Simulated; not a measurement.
TePb2Se under changes of volume

One of the cells (32.076 Å³/atom); the others are scaled copies at fixed shape and fractional positions:

```
Pb Te Se
1.0
     2.24710    1.29736    7.33500
    -2.24710    1.29736    7.33500
     0.00000   -2.59473    7.33500
Pb Te Se
2 1 1
Direct
  0.25530 0.25530 0.25530
  0.74470 0.74470 0.74470
  0.50000 0.50000 0.50000
  0.00000 0.00000 0.00000
```

The cell comes from a database or a generator and needn't be the stable form of this composition.

| Property | Result |
| --- | --- |
| Program | unnamed code |
| Functional | r2SCAN |
| Potentials or basis | built-in PAW |
| Cutoff | 500 eV (not typed: the program's choice for these potentials) |
| k mesh | 7 × 7 × 7 |
| Occupations | fermi-dirac, width 0.05 eV |
| Spin | no spin polarisation |

```tsv
volume (Å³/atom)	energy over the lowest point (meV/atom)	pressure (GPa)	gap on the mesh (eV)	largest force (eV/Å)
30.151	18.50	3.3	0.78	0.039
30.793	7.87	2.1	0.84	0.030
31.434	1.86	1.0	0.89	0.021
32.076	0.00	0.0	0.94	0.013
32.717	1.86	-0.9	0.99	0.006
33.359	7.05	-1.7	1.03	0.000
34.000	?	?	?	?
```

Q: What does the run at 34.000 Å³/atom give?

A: Energy over the lowest point 15.23 meV/atom; pressure -2.4 GPa; gap on the mesh 1.07 eV; largest force 0.007 eV/Å.

Worked out: A Birch-Murnaghan fit of order 3 (a polynomial in V^(-2/3)) to the other rows has its minimum at 32.07 Å³/atom with B0 = V·E''(V) = 46 GPa and B' = 4.4 at fixed shape and positions, which overstates the stiffness. It gives 15.23 meV/atom at 34.000 Å³/atom, against the run's 15.23, and -dE/dV = -2.4 GPa, against -2.4. 

Energies are extrapolated to zero smearing.

Caveats: odd divisions of the mesh miss points on the zone boundary, where band edges often lie, so the gap on the mesh can be too wide; spin-orbit coupling is left out, which as a rule narrows the gap of such compounds by several tenths of an eV; the PAW data sets come from PBE, with cores solved anew for the run's functional, which leaves a small shift of forces and pressure.

A mesh can miss the band edges.

Time and hardware: 7 timed runs behind this (r2SCAN single point; inputs of 4 atoms) needed 15 to 20 s of wall time each (median 16 s), on 2 threads of Arm Neoverse V1. Launch command: `dft run input.yaml --threads 2 --pin off --max-ram 5632MiB --backend cpu --events-out ev --progress --plain --runs-dir out`. The hosts were shared, so the times are rough. The program was a development build.
